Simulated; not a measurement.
**C₃H₁₂ClGeN₃: a spread of methods and bases**

How do the results and run time of C₃H₁₂ClGeN₃ respond when the settings are drawn wide?

The runs use an electronic-structure code, Gaussian basis; the settings change from run to run.

## (1) The molecule

An earlier PBE0-D4 in a triple-zeta def2 set relaxation fixed the geometry.

20 atoms, charge 0, spin multiplicity 1.

Atoms are counted from 1 here; the program's logs count them from 0.

Bond lengths: C1–N2 1.448 Å, C1–H9 1.092 Å, C1–H10 1.098 Å, C1–H11 1.094 Å, N2–Ge3 1.810 Å, N2–H12 1.009 Å, Ge3–Cl4 2.170 Å, Ge3–N5 1.814 Å, Ge3–N7 1.816 Å, N5–C6 1.447 Å, N5–H13 1.008 Å, C6–H14 1.093 Å, C6–H15 1.098 Å, C6–H16 1.094 Å, N7–C8 1.453 Å, N7–H17 1.010 Å, C8–H18 1.091 Å, C8–H19 1.097 Å and more. Angles: N2–C1–H9 109.3°, N2–C1–H10 114.1°, N2–C1–H11 110.2°, H9–C1–H10 107.6°, H9–C1–H11 107.1°, H10–C1–H11 108.3°, C1–N2–Ge3 121.7°, C1–N2–H12 114.0°, Ge3–N2–H12 113.5°, N2–Ge3–Cl4 106.7°, N2–Ge3–N5 115.8°, N2–Ge3–N7 105.0°, Cl4–Ge3–N5 102.8°, Cl4–Ge3–N7 114.0°, N5–Ge3–N7 112.7°, Ge3–N5–C6 121.6°, Ge3–N5–H13 115.6°, C6–N5–H13 114.7° and more.

## (2) LC-wPBE/aug-pcseg-2

This run has atoms shaken by 0.08 Å, relativity set to scalar, high accuracy.

File in.yaml:

```yaml
crystal:
  periodic: [false, false, false]
  atoms:
    - {symbol: C, position_ang: [2.442464, 0.941381, 0.274350]}
    - {symbol: N, position_ang: [1.390836, 0.257578, -0.089198]}
    - {symbol: Ge, position_ang: [-0.073200, -0.274664, 0.560188]}
    - {symbol: Cl, position_ang: [0.295815, -0.641746, 2.553848]}
    - {symbol: N, position_ang: [-1.279093, 1.225793, 0.701674]}
    - {symbol: C, position_ang: [-1.711456, 1.892486, -0.444465]}
    - {symbol: N, position_ang: [-0.842405, -1.432727, -0.430213]}
    - {symbol: C, position_ang: [-0.269630, -2.795323, -0.303589]}
    - {symbol: H, position_ang: [2.511353, 1.138201, 1.286289]}
    - {symbol: H, position_ang: [2.235894, 2.186306, 0.232496]}
    - {symbol: H, position_ang: [3.327129, 1.030331, -0.065848]}
    - {symbol: H, position_ang: [1.557080, -0.048888, -1.247640]}
    - {symbol: H, position_ang: [-1.869968, 1.428568, 1.502816]}
    - {symbol: H, position_ang: [-1.101024, 2.034587, -1.359851]}
    - {symbol: H, position_ang: [-2.726775, 1.326299, -0.926275]}
    - {symbol: H, position_ang: [-1.923964, 2.929340, -0.349617]}
    - {symbol: H, position_ang: [-1.818926, -1.663643, -0.367579]}
    - {symbol: H, position_ang: [0.824644, -2.691971, -0.526708]}
    - {symbol: H, position_ang: [-0.428865, -3.370002, 0.441322]}
    - {symbol: H, position_ang: [-0.674591, -3.464622, -1.279394]}
basis:
  gaussian: {orbitals: aug-pcseg-2}
hamiltonian: {xc: {name: LC-wPBE}, pseudopotentials: {relativity: scalar}}
accuracy: high
output: {forces: true}
```

Started as:

```console
> dft run in.yaml --threads 4 --pin off --events-out ev --progress --plain --max-ram 46080MiB --backend cuda --devices 0, --max-vram 37GiB
```

The log of the run (excerpt; [...] marks lines left out):

```text
Functional definition: LC-wPBE
  name "LC-wPBE"
  cite "Vydrov & Scuseria, J. Chem. Phys. 125, 234109 (2006) doi:10.1063/1.2409292"
  cite "Heyd & Scuseria, J. Chem. Phys. 120, 7274 (2004) doi:10.1063/1.1668634"
  cite "Ernzerhof & Perdew, J. Chem. Phys. 109, 3313 (1998) doi:10.1063/1.476928"
  cite "Perdew, Burke & Ernzerhof, Phys. Rev. Lett. 77, 3865 (1996) doi:10.1103/PhysRevLett.77.3865"
  parent pbe
[...]
9712 factors; integrals over basis functions are off by at most 1.1e-8 eV
1993 factors; integrals over basis functions are off by at most 3.0e-9 eV
[...]
mean field -77311.26960435 eV, -2841.1367544993 hartree, gradient 4.2e-8 eV, S^2 0.000000; 0 other end points of the search recorded, 0 dependent functions left out
[...]
reference -77311.26960435 eV, -2841.1367544993 hartree; 50, 50 occupied and 611, 611 virtual orbitals, 9712 factors
Total energy: -77311.26960435 eV, -2841.1367544993 hartree
Relativity: scalar
Atom 0 at     2.442464     0.941381     0.274350 Å, force    -3.366139     8.378436     4.353232 eV/Å
Atom 1 at     1.390836     0.257578    -0.089198 Å, force     0.462620    -4.482006    -9.444582 eV/Å
Atom 2 at    -0.073200    -0.274664     0.560188 Å, force    -3.585746     4.227105     2.030767 eV/Å
Atom 3 at     0.295815    -0.641746     2.553848 Å, force     0.217685    -0.667130     1.654232 eV/Å
Atom 4 at    -1.279093     1.225793     0.701674 Å, force     1.876748    -1.257373     0.647703 eV/Å
Atom 5 at    -1.711456     1.892486    -0.444465 Å, force    -3.301685    -1.399076    -3.523625 eV/Å
Atom 6 at    -0.842405    -1.432727    -0.430213 Å, force    -0.888617    -4.355461    -0.674711 eV/Å
Atom 7 at    -0.269630    -2.795323    -0.303589 Å, force     1.941639     2.469185    -9.980724 eV/Å
Atom 8 at     2.511353     1.138201     1.286289 Å, force     0.409266    -1.093555     2.816432 eV/Å
Atom 9 at     2.235894     2.186306     0.232496 Å, force     0.069385    -2.078208    -0.839493 eV/Å
Atom 10 at     3.327129     1.030331    -0.065848 Å, force     6.267491    -1.296444    -3.322659 eV/Å
Atom 11 at     1.557080    -0.048888    -1.247640 Å, force    -1.280183     1.064040     4.681082 eV/Å
Atom 12 at    -1.869968     1.428568     1.502816 Å, force     0.560837    -0.473501    -0.238690 eV/Å
Atom 13 at    -1.101024     2.034587    -1.359851 Å, force     0.718679    -1.173627     0.776144 eV/Å
Atom 14 at    -2.726775     1.326299    -0.926275 Å, force     2.274222     1.772102     1.017706 eV/Å
Atom 15 at    -1.923964     2.929340    -0.349617 Å, force    -0.818116     0.978563     0.971322 eV/Å
Atom 16 at    -1.818926    -1.663643    -0.367579 Å, force    -0.461733     1.350900     0.157731 eV/Å
Atom 17 at     0.824644    -2.691971    -0.526708 Å, force    -0.819850    -0.451187     0.495000 eV/Å
Atom 18 at    -0.428865    -3.370002     0.441322 Å, force    -1.348745    -3.313964     5.901848 eV/Å
Atom 19 at    -0.674591    -3.464622    -1.279394 Å, force     1.072242     1.801201     2.521285 eV/Å
Dipole moment:     0.006470    -0.342414    -0.350830 e Å
```

It took 47 s on 1 × H100 (card shared with other runs) with 4 threads of AMD EPYC 7R13, shared host; peak host memory 2.8 GiB.

Largest force 10.464 eV/Å, dipole 2.35 D.

## (3) B2GP-PLYP/def2-SVP

This run has multiplicity 3, atoms shaken by 0.15 Å.

File in.yaml:

```yaml
crystal:
  periodic: [false, false, false]
  atoms:
    - {symbol: C, position_ang: [2.470050, 1.029266, 0.351023]}
    - {symbol: N, position_ang: [1.515236, -0.039144, -0.287206]}
    - {symbol: Ge, position_ang: [-0.174922, -0.298046, 0.622909]}
    - {symbol: Cl, position_ang: [0.163509, -0.582976, 2.698233]}
    - {symbol: N, position_ang: [-1.219738, 1.261351, 0.763273]}
    - {symbol: C, position_ang: [-1.862028, 1.898445, -0.341270]}
    - {symbol: N, position_ang: [-1.030421, -1.403930, -0.342219]}
    - {symbol: C, position_ang: [-0.470314, -2.985570, -0.371670]}
    - {symbol: H, position_ang: [2.638072, 0.893020, 1.332013]}
    - {symbol: H, position_ang: [2.259022, 2.387020, -0.021099]}
    - {symbol: H, position_ang: [3.272071, 1.147084, -0.168833]}
    - {symbol: H, position_ang: [1.551057, -0.095879, -1.176507]}
    - {symbol: H, position_ang: [-1.778288, 1.308060, 1.434559]}
    - {symbol: H, position_ang: [-1.190720, 1.792498, -1.121787]}
    - {symbol: H, position_ang: [-2.609428, 1.391339, -0.673789]}
    - {symbol: H, position_ang: [-1.949661, 2.895101, -0.537810]}
    - {symbol: H, position_ang: [-2.066120, -1.358628, -0.316519]}
    - {symbol: H, position_ang: [0.928319, -2.475800, -0.315468]}
    - {symbol: H, position_ang: [-0.317827, -3.217421, 0.310545]}
    - {symbol: H, position_ang: [-0.490318, -3.191212, -1.441285]}
basis:
  gaussian: {orbitals: def2-SVP}
magnetization: {spin_polarized: true, initial_magnetization: 2}
hamiltonian: {xc: {name: B2GP-PLYP}}
output: {forces: true}
```

Started as:

```console
> dft run in.yaml --threads 4 --pin off --events-out ev --progress --plain --max-ram 46080MiB --backend cpu
```

The log of the run (excerpt; [...] marks lines left out):

```text
Functional definition: B2GP-PLYP
  name "B2GP-PLYP"
  cite "Karton, Tarnopolsky, Lamère, Schatz & Martin, J. Phys. Chem. A 112, 12868 (2008) doi:10.1021/jp801805p"
  cite "Becke, Phys. Rev. A 38, 3098 (1988) doi:10.1103/PhysRevA.38.3098"
  cite "Lee, Yang & Parr, Phys. Rev. B 37, 785 (1988) doi:10.1103/PhysRevB.37.785"
[...]
1954 factors; integrals over basis functions are off by at most 1.4e-3 eV
[...]
mean field -76740.53396321 eV, -2820.1626065459 hartree, gradient 5.1e-6 eV, S^2 2.010692; 6 other end points of the search recorded, 0 dependent functions left out
20 core orbitals not correlated: weight in the atoms' cores, before any rotation towards them, 1.000 or more for the frozen orbitals, at most 0.000 for the correlated occupied ones
reference -76740.53411720 eV, -2820.1626122047 hartree; 31, 29 occupied and 143, 145 virtual orbitals, 1954 factors
[...]
Atom 10 at     3.272071     1.147084    -0.168833 Å, force     6.114161    -0.730800    -3.424644 eV/Å
Atom 11 at     1.551057    -0.095879    -1.176507 Å, force     0.202499    -0.471300    -8.437347 eV/Å
Atom 12 at    -1.778288     1.308060     1.434559 Å, force    -5.799304     0.069069     8.544743 eV/Å
Atom 13 at    -1.190720     1.792498    -1.121787 Å, force     1.912155    -0.821601    -2.414620 eV/Å
Atom 14 at    -2.609428     1.391339    -0.673789 Å, force    -6.022045    -3.128026    -2.095432 eV/Å
Atom 15 at    -1.949661     2.895101    -0.537810 Å, force    -0.825218     3.847481     1.372760 eV/Å
Atom 16 at    -2.066120    -1.358628    -0.316519 Å, force     0.870011    -0.234208    -0.182330 eV/Å
Atom 17 at     0.928319    -2.475800    -0.315468 Å, force     4.995829     1.902597     0.275307 eV/Å
Atom 18 at    -0.317827    -3.217421     0.310545 Å, force     9.306955   -13.100025    35.535407 eV/Å
Atom 19 at    -0.490318    -3.191212    -1.441285 Å, force     0.666686    -1.112371     0.876601 eV/Å
Dipole moment:    -0.326389    -0.145452    -0.438009 e Å
```

It took 74 s on 4 threads of AMD EPYC 7R13, shared host; peak memory 1.4 GiB.

Largest force 43.815 eV/Å, dipole 2.72 D, ⟨S²⟩ 2.011.

## (4) revPBE0/pcseg-2

Set apart from the defaults: D3(BJ) dispersion.

File in.yaml:

```yaml
crystal:
  periodic: [false, false, false]
  atoms:
    - {symbol: C, position_ang: [2.402755, 1.122691, 0.287597]}
    - {symbol: N, position_ang: [1.483175, 0.117258, -0.203748]}
    - {symbol: Ge, position_ang: [-0.128657, -0.158896, 0.571413]}
    - {symbol: Cl, position_ang: [0.252937, -0.628534, 2.655652]}
    - {symbol: N, position_ang: [-1.212853, 1.291591, 0.679230]}
    - {symbol: C, position_ang: [-1.781414, 1.903520, -0.502100]}
    - {symbol: N, position_ang: [-0.873223, -1.522974, -0.367346]}
    - {symbol: C, position_ang: [-0.210399, -2.812974, -0.456641]}
    - {symbol: H, position_ang: [2.447298, 1.070588, 1.377450]}
    - {symbol: H, position_ang: [2.129909, 2.150517, 0.015940]}
    - {symbol: H, position_ang: [3.411836, 0.926126, -0.085256]}
    - {symbol: H, position_ang: [1.465335, 0.034543, -1.209046]}
    - {symbol: H, position_ang: [-1.794175, 1.341017, 1.500712]}
    - {symbol: H, position_ang: [-1.043190, 1.897805, -1.308524]}
    - {symbol: H, position_ang: [-2.682905, 1.404969, -0.882635]}
    - {symbol: H, position_ang: [-2.030709, 2.951086, -0.308144]}
    - {symbol: H, position_ang: [-1.867604, -1.609907, -0.214221]}
    - {symbol: H, position_ang: [0.858954, -2.660502, -0.612757]}
    - {symbol: H, position_ang: [-0.327487, -3.431736, 0.441715]}
    - {symbol: H, position_ang: [-0.591185, -3.376987, -1.313190]}
basis:
  gaussian: {orbitals: pcseg-2}
hamiltonian: {xc: {name: revPBE0}, dispersion: d3bj}
output: {forces: true}
```

Started as:

```console
> dft run in.yaml --threads 4 --pin off --events-out ev --progress --plain --max-ram 46080MiB --backend cuda --devices 0, --max-vram 37GiB
```

The log of the run (excerpt; [...] marks lines left out):

```text
Functional definition: revPBE0
  name "revPBE0"
  cite "Zhang & Yang, Phys. Rev. Lett. 80, 890 (1998) doi:10.1103/PhysRevLett.80.890"
  cite "Adamo & Barone, J. Chem. Phys. 110, 6158 (1999) doi:10.1063/1.478522"
  cite "Perdew, Burke & Ernzerhof, Phys. Rev. Lett. 77, 3865 (1996) doi:10.1103/PhysRevLett.77.3865"
[...]
2228 factors; their error is unknown
[...]
mean field -76814.87522947 eV, -2822.8945976905 hartree, gradient 2.5e-5 eV, S^2 0.000000; 0 other end points of the search recorded, 0 dependent functions left out
[...]
reference -76814.87529385 eV, -2822.8946000563 hartree; 50, 50 occupied and 375, 375 virtual orbitals, 2228 factors
Total energy: -76815.96930886 eV, -2822.9348043664 hartree
Atom 0 at     2.402755     1.122691     0.287597 Å, force     0.091787     0.095528     0.065279 eV/Å
[...]
Atom 10 at     3.411836     0.926126    -0.085256 Å, force    -0.022654     0.006356     0.006674 eV/Å
Atom 11 at     1.465335     0.034543    -1.209046 Å, force    -0.001482     0.003594     0.052838 eV/Å
Atom 12 at    -1.794175     1.341017     1.500712 Å, force     0.028537    -0.003264    -0.041919 eV/Å
Atom 13 at    -1.043190     1.897805    -1.308524 Å, force    -0.018309    -0.005388     0.022894 eV/Å
Atom 14 at    -2.682905     1.404969    -0.882635 Å, force     0.022892     0.005164     0.013078 eV/Å
Atom 15 at    -2.030709     2.951086    -0.308144 Å, force     0.004143    -0.023291    -0.003651 eV/Å
Atom 16 at    -1.867604    -1.609907    -0.214221 Å, force     0.049099     0.005076    -0.004636 eV/Å
Atom 17 at     0.858954    -2.660502    -0.612757 Å, force    -0.035122    -0.003594     0.006405 eV/Å
Atom 18 at    -0.327487    -3.431736     0.441715 Å, force     0.001310     0.022538    -0.018982 eV/Å
Atom 19 at    -0.591185    -3.376987    -1.313190 Å, force     0.008186     0.013461     0.019603 eV/Å
Dipole moment:    -0.263972     0.092879    -0.460450 e Å
```

Run time: 5 s. Hardware: 1 × H100 (card shared with other runs) with 4 threads of AMD EPYC 7R13, shared host.

Largest force 0.151 eV/Å, dipole 2.59 D.

## (5) r2SCAN0/def2-SVPD

Options: D3(BJ) with three-body dispersion.

in.yaml, as its differences from that of step 4:

```diff
@@ -24,4 +24,4 @@
 basis:
-  gaussian: {orbitals: pcseg-2}
-hamiltonian: {xc: {name: revPBE0}, dispersion: d3bj}
+  gaussian: {orbitals: def2-SVPD}
+hamiltonian: {xc: {name: r2SCAN0}, dispersion: d3bjatm}
 output: {forces: true}
```

Same command.

The log of the run (excerpt; [...] marks lines left out):

```text
Functional definition: r2SCAN0
  name "r2SCAN0"
  cite "Bursch, Neugebauer, Ehlert & Grimme, J. Chem. Phys. 156, 134105 (2022) doi:10.1063/5.0086040"
  cite "Furness, Kaplan, Ning, Perdew & Sun, J. Phys. Chem. Lett. 11, 8208 (2020) doi:10.1021/acs.jpclett.0c02405"
  cite "Furness, Kaplan, Ning, Perdew & Sun, J. Phys. Chem. Lett. 11, 9248 (2020) doi:10.1021/acs.jpclett.0c03077"
  parent r2scan
[...]
2753 factors; integrals over basis functions are off by at most 1.1e-3 eV
[...]
mean field -76796.87680227 eV, -2822.2331676907 hartree, gradient 4.5e-5 eV, S^2 0.000000; 0 other end points of the search recorded, 0 dependent functions left out
[...]
reference -76796.87681705 eV, -2822.2331682338 hartree; 50, 50 occupied and 231, 231 virtual orbitals, 2753 factors
Total energy: -76797.06717490 eV, -2822.2401637559 hartree
[...]
Atom 10 at     3.411836     0.926126    -0.085256 Å, force     0.061916    -0.003251    -0.020259 eV/Å
Atom 11 at     1.465335     0.034543    -1.209046 Å, force     0.005961    -0.038672    -0.017245 eV/Å
Atom 12 at    -1.794175     1.341017     1.500712 Å, force     0.013802     0.023599     0.039624 eV/Å
Atom 13 at    -1.043190     1.897805    -1.308524 Å, force     0.050994    -0.007778    -0.062727 eV/Å
Atom 14 at    -2.682905     1.404969    -0.882635 Å, force    -0.053765    -0.043886    -0.012715 eV/Å
Atom 15 at    -2.030709     2.951086    -0.308144 Å, force    -0.019111     0.060564     0.005964 eV/Å
Atom 16 at    -1.867604    -1.609907    -0.214221 Å, force    -0.008134     0.009278    -0.035536 eV/Å
Atom 17 at     0.858954    -2.660502    -0.612757 Å, force     0.077609     0.011220    -0.006340 eV/Å
Atom 18 at    -0.327487    -3.431736     0.441715 Å, force    -0.015290    -0.024064     0.064483 eV/Å
Atom 19 at    -0.591185    -3.376987    -1.313190 Å, force    -0.019894    -0.034591    -0.045694 eV/Å
Dipole moment:    -0.266572     0.095448    -0.474583 e Å
```

It took 6 s on 1 × H100 (card shared with other runs) with 4 threads of AMD EPYC 7R13, shared host.

Largest force 0.354 eV/Å, dipole 2.65 D.

## (6) B97/6-31G*

Options: charge +1, multiplicity 2, density fitting with cc-pVTZ-jkfit, relativity set to scalar.

in.yaml, as its differences from that of step 5:

```diff
@@ -24,4 +24,6 @@
 basis:
-  gaussian: {orbitals: def2-SVPD}
-hamiltonian: {xc: {name: r2SCAN0}, dispersion: d3bjatm}
+  gaussian: {orbitals: "6-31G*", fitting: {mean_field: cc-pVTZ-jkfit}}
+total_charge: 1
+magnetization: {spin_polarized: true, initial_magnetization: 1}
+hamiltonian: {xc: {name: B97}, pseudopotentials: {relativity: scalar}}
 output: {forces: true}
```

Started as:

```console
> dft run in.yaml --threads 4 --pin off --events-out ev --progress --plain --max-ram 46080MiB --backend cpu
```

The log of the run (excerpt; [...] marks lines left out):

```text
Functional definition: B97
  name "B97"
  cite "Becke, J. Chem. Phys. 107, 8554 (1997) doi:10.1063/1.475007"
[...]
      + integral(e_c_pw_opposite_spin*poly(b97_u_opposite, cos0, cos1, cos2))
1162 factors; integrals over basis functions are off by at most 1.6e-1 eV
[...]
mean field -77306.24031732 eV, -2840.9519316099 hartree, gradient 9.6e-6 eV, S^2 0.758894; 12 other end points of the search recorded, 0 dependent functions left out
[...]
reference -77306.24034271 eV, -2840.9519325427 hartree; 50, 49 occupied and 118, 119 virtual orbitals, 1162 factors
Total energy: -77306.24034271 eV, -2840.9519325427 hartree
Relativity: scalar
Atom 0 at     2.402755     1.122691     0.287597 Å, force     0.403157    -0.199902     0.506135 eV/Å
Atom 1 at     1.483175     0.117258    -0.203748 Å, force     0.015704     0.465012    -0.296112 eV/Å
[...]
Atom 10 at     3.411836     0.926126    -0.085256 Å, force     0.064791    -0.016397    -0.190473 eV/Å
Atom 11 at     1.465335     0.034543    -1.209046 Å, force     0.203937    -0.282700    -0.508483 eV/Å
Atom 12 at    -1.794175     1.341017     1.500712 Å, force    -0.285339    -0.036433     0.451599 eV/Å
Atom 13 at    -1.043190     1.897805    -1.308524 Å, force     0.089782    -0.006254    -0.085601 eV/Å
Atom 14 at    -2.682905     1.404969    -0.882635 Å, force    -0.200983    -0.104198     0.078417 eV/Å
Atom 15 at    -2.030709     2.951086    -0.308144 Å, force    -0.129710     0.104885     0.182347 eV/Å
Atom 16 at    -1.867604    -1.609907    -0.214221 Å, force    -0.581207    -0.021675    -0.175143 eV/Å
Atom 17 at     0.858954    -2.660502    -0.612757 Å, force     0.148536     0.052087     0.034743 eV/Å
Atom 18 at    -0.327487    -3.431736     0.441715 Å, force    -0.141490    -0.035007     0.172601 eV/Å
Atom 19 at    -0.591185    -3.376987    -1.313190 Å, force    -0.286765    -0.028978    -0.064542 eV/Å
Dipole moment:    -0.348570     0.116243    -0.910926 e Å
```

It took 53 s on 4 threads of AMD EPYC 7R13, shared host.

Largest force 1.679 eV/Å, ⟨S²⟩ 0.759.

## (7) revPBE/STO-3G

Set apart from the defaults: atoms shaken by 0.03 Å, a grid of angular degree 47, the search for lower states set to light.

File in.yaml:

```yaml
crystal:
  periodic: [false, false, false]
  atoms:
    - {symbol: C, position_ang: [2.405859, 1.199903, 0.330517]}
    - {symbol: N, position_ang: [1.529952, 0.081402, -0.183732]}
    - {symbol: Ge, position_ang: [-0.134353, -0.154680, 0.547841]}
    - {symbol: Cl, position_ang: [0.238514, -0.648883, 2.677377]}
    - {symbol: N, position_ang: [-1.198917, 1.263318, 0.685007]}
    - {symbol: C, position_ang: [-1.803950, 1.935168, -0.451907]}
    - {symbol: N, position_ang: [-0.885204, -1.480899, -0.383755]}
    - {symbol: C, position_ang: [-0.246773, -2.800395, -0.454029]}
    - {symbol: H, position_ang: [2.447553, 1.107075, 1.437781]}
    - {symbol: H, position_ang: [2.127384, 2.156832, -0.046019]}
    - {symbol: H, position_ang: [3.392698, 0.892237, -0.047384]}
    - {symbol: H, position_ang: [1.437160, 0.016389, -1.181503]}
    - {symbol: H, position_ang: [-1.788736, 1.317510, 1.493665]}
    - {symbol: H, position_ang: [-1.069135, 1.874518, -1.330738]}
    - {symbol: H, position_ang: [-2.654039, 1.370437, -0.818349]}
    - {symbol: H, position_ang: [-2.053865, 2.956464, -0.331132]}
    - {symbol: H, position_ang: [-1.892919, -1.618092, -0.218949]}
    - {symbol: H, position_ang: [0.865998, -2.664357, -0.599561]}
    - {symbol: H, position_ang: [-0.345048, -3.391210, 0.454360]}
    - {symbol: H, position_ang: [-0.640853, -3.360762, -1.357932]}
basis:
  gaussian: {orbitals: STO-3G, final_grid: {core_spheres: 20, valence_spheres: 16, degree: 47}}
hamiltonian: {xc: {name: revPBE}}
scf: {lower_state_search: light}
output: {forces: true}
```

Same command.

The log of the run (excerpt; [...] marks lines left out):

```text
Functional definition: revPBE
  name "revPBE"
  cite "Zhang & Yang, Phys. Rev. Lett. 80, 890 (1998) doi:10.1103/PhysRevLett.80.890"
  cite "Perdew, Burke & Ernzerhof, Phys. Rev. Lett. 77, 3865 (1996) doi:10.1103/PhysRevLett.77.3865"
[...]
881 factors; integrals over basis functions are off by at most 5.4e-5 eV
[...]
mean field -75924.40726214 eV, -2790.1705034720 hartree, gradient 6.6e-5 eV, S^2 0.000000; 0 other end points of the search recorded, 0 dependent functions left out
[...]
reference -75924.40730401 eV, -2790.1705050105 hartree; 50, 50 occupied and 19, 19 virtual orbitals, 881 factors
Total energy: -75924.40730401 eV, -2790.1705050105 hartree
Atom 0 at     2.405859     1.199903     0.330517 Å, force     0.397890    -3.329813    -0.230834 eV/Å
Atom 1 at     1.529952     0.081402    -0.183732 Å, force    -2.395968    -0.607844     3.732685 eV/Å
[...]
Atom 10 at     3.392698     0.892237    -0.047384 Å, force     0.807018     0.668168    -0.067641 eV/Å
Atom 11 at     1.437160     0.016389    -1.181503 Å, force     0.511794     0.321137    -2.669709 eV/Å
Atom 12 at    -1.788736     1.317510     1.493665 Å, force    -1.316785     0.174196     1.991058 eV/Å
Atom 13 at    -1.069135     1.874518    -1.330738 Å, force    -0.607936     0.338055     0.879837 eV/Å
Atom 14 at    -2.654039     1.370437    -0.818349 Å, force    -1.594062    -0.217556    -0.525337 eV/Å
Atom 15 at    -2.053865     2.956464    -0.331132 Å, force    -0.623266     2.254891     0.704630 eV/Å
Atom 16 at    -1.892919    -1.618092    -0.218949 Å, force    -1.149118    -0.032033     0.149100 eV/Å
Atom 17 at     0.865998    -2.664357    -0.599561 Å, force    -0.627101    -0.052956    -0.066211 eV/Å
Atom 18 at    -0.345048    -3.391210     0.454360 Å, force    -0.397132    -0.911822     0.865172 eV/Å
Atom 19 at    -0.640853    -3.360762    -1.357932 Å, force     0.222106     0.050155     0.748487 eV/Å
Dipole moment:    -0.330902     0.137712    -0.615366 e Å
```

Wall time 3 s (4 threads of AMD EPYC 7R13, shared host).

Largest force 4.477 eV/Å, dipole 3.42 D.

(Part 1 of 2 ends here.)
